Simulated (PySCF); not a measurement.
**A diatomic session: AgI**

One job finds the state of AgI, follows it along the bond with each method and fits the curves.

The runs use PySCF 2.14.0; Ag def2-TZVPP with ECP28, I def2-TZVPP with ECP28, scalar-relativistic core potentials.

### Step 1. Input

Settings of the job:

```yaml
atoms: Ag, I
charge: 0
basis: Ag def2-TZVPP with ECP28, I def2-TZVPP with ECP28
Hamiltonian: scalar-relativistic core potentials
basis_functions: 106
electrons_treated: 44
masses_in_u: 106.9051, 126.9045
levels: PBE0, PBE, r²SCAN, M06, M06-2X, MN15, r²SCAN0, ωB97M-V, HF, MP2, SCS-MP2, CCSD, CCSD(T)
grid: 80 radial by 434 angular points
occupations: held fixed by the projection of orbital angular momentum
dissociation_limit: Ag + I, each in its ground configuration
starting_distance_in_angstrom: 2.645
values_of_2S_to_try: 0, 2, 4
```

The run is started by

```sh
> OMP_NUM_THREADS=2 python dia.py task.json out
```

Further steps of the session: PBE0 along the bond; Excited determinants; PBE; r²SCAN; M06; M06-2X (hybrid meta-GGA); MN15; r²SCAN0 (hybrid meta-GGA); ωB97M-V (range-separated hybrid); RHF (mean field); Adding correlation.

**Question.** What will these runs give? Wanted: for each run, Re; ωe; De; μ.

As calculated:

Lowest PBE0 solution found, without spin–orbit coupling: ¹Σ⁺ (singlet), closed shell. State 2 has its PBE0 minimum 2.52 eV higher. The other levels ran on the lowest alone.

| level | Re (Å) | ωe (cm⁻¹) | De (eV) | μ (D) |
| --- | --- | --- | --- | --- |
| RHF | 2.670 | 181.0 | 1.79 | -7.17 |
| RHF-MP2 | 2.520 | 212.4 | 2.69 | n/a |
| RHF-SCS-MP2 | 2.553 | 204.0 | 2.56 | n/a |
| RHF-CCSD | 2.577 | 198.0 | 2.42 | n/a |
| RHF-CCSD(T) | 2.568 | 199.0 | 2.54 | n/a |
| PBE | 2.565 | 196.5 | 2.63 | -4.13 |
| r²SCAN | 2.548 | 202.9 | 2.67 | -4.62 |
| PBE0 | 2.564 | 200.5 | 2.59 | -4.96 |
| r²SCAN0 | 2.554 | 203.7 | 2.60 | -5.22 |
| M06 | 2.584 | 201.2 | 2.48 | -4.50 |
| MN15 | 2.549 | 204.5 | 2.52 | -4.75 |
| M06-2X | 2.620 | 191.1 | 2.37 | -5.74 |
| ωB97M-V | 2.568 | 204.3 | 2.70 | -5.48 |
| measured | 2.544621 | 206.52 | n/a | n/a |

De is counted to Ag + I in their ground configurations. A positive dipole means Ag(−)I(+).

Measured values: Huber and Herzberg, Constants of Diatomic Molecules, 1979.

Differences from the measured constants:

| level | Re (mÅ) | ωe (%) |
| --- | --- | --- |
| RHF | +126 | -12.3 |
| RHF-MP2 | -24 | +2.9 |
| RHF-SCS-MP2 | +8 | -1.2 |
| RHF-CCSD | +32 | -4.1 |
| RHF-CCSD(T) | +23 | -3.6 |
| PBE | +20 | -4.8 |
| r²SCAN | +4 | -1.8 |
| PBE0 | +19 | -2.9 |
| r²SCAN0 | +9 | -1.4 |
| M06 | +39 | -2.6 |
| MN15 | +4 | -1.0 |
| M06-2X | +75 | -7.5 |
| ωB97M-V | +24 | -1.1 |

Judged by the measured constants: best bond length r²SCAN and MN15 (+4 mÅ), worst RHF (+126 mÅ); best wavenumber MN15 (-1.0 %), worst RHF (-12.3 %). Of the levels with a De here, RHF gives the least (1.79 eV) and ωB97M-V the most (2.70 eV).

Correlated steps freeze 4 core orbitals. Spin–orbit coupling is left out, which matters for elements this heavy, above all for dissociation energies.

**Sources of the measured values.**

From Huber and Herzberg, Constants of Diatomic Molecules, 1979, for the gas: bond length Re 2.54462 Å; harmonic wavenumber ωe 206.52 cm⁻¹.
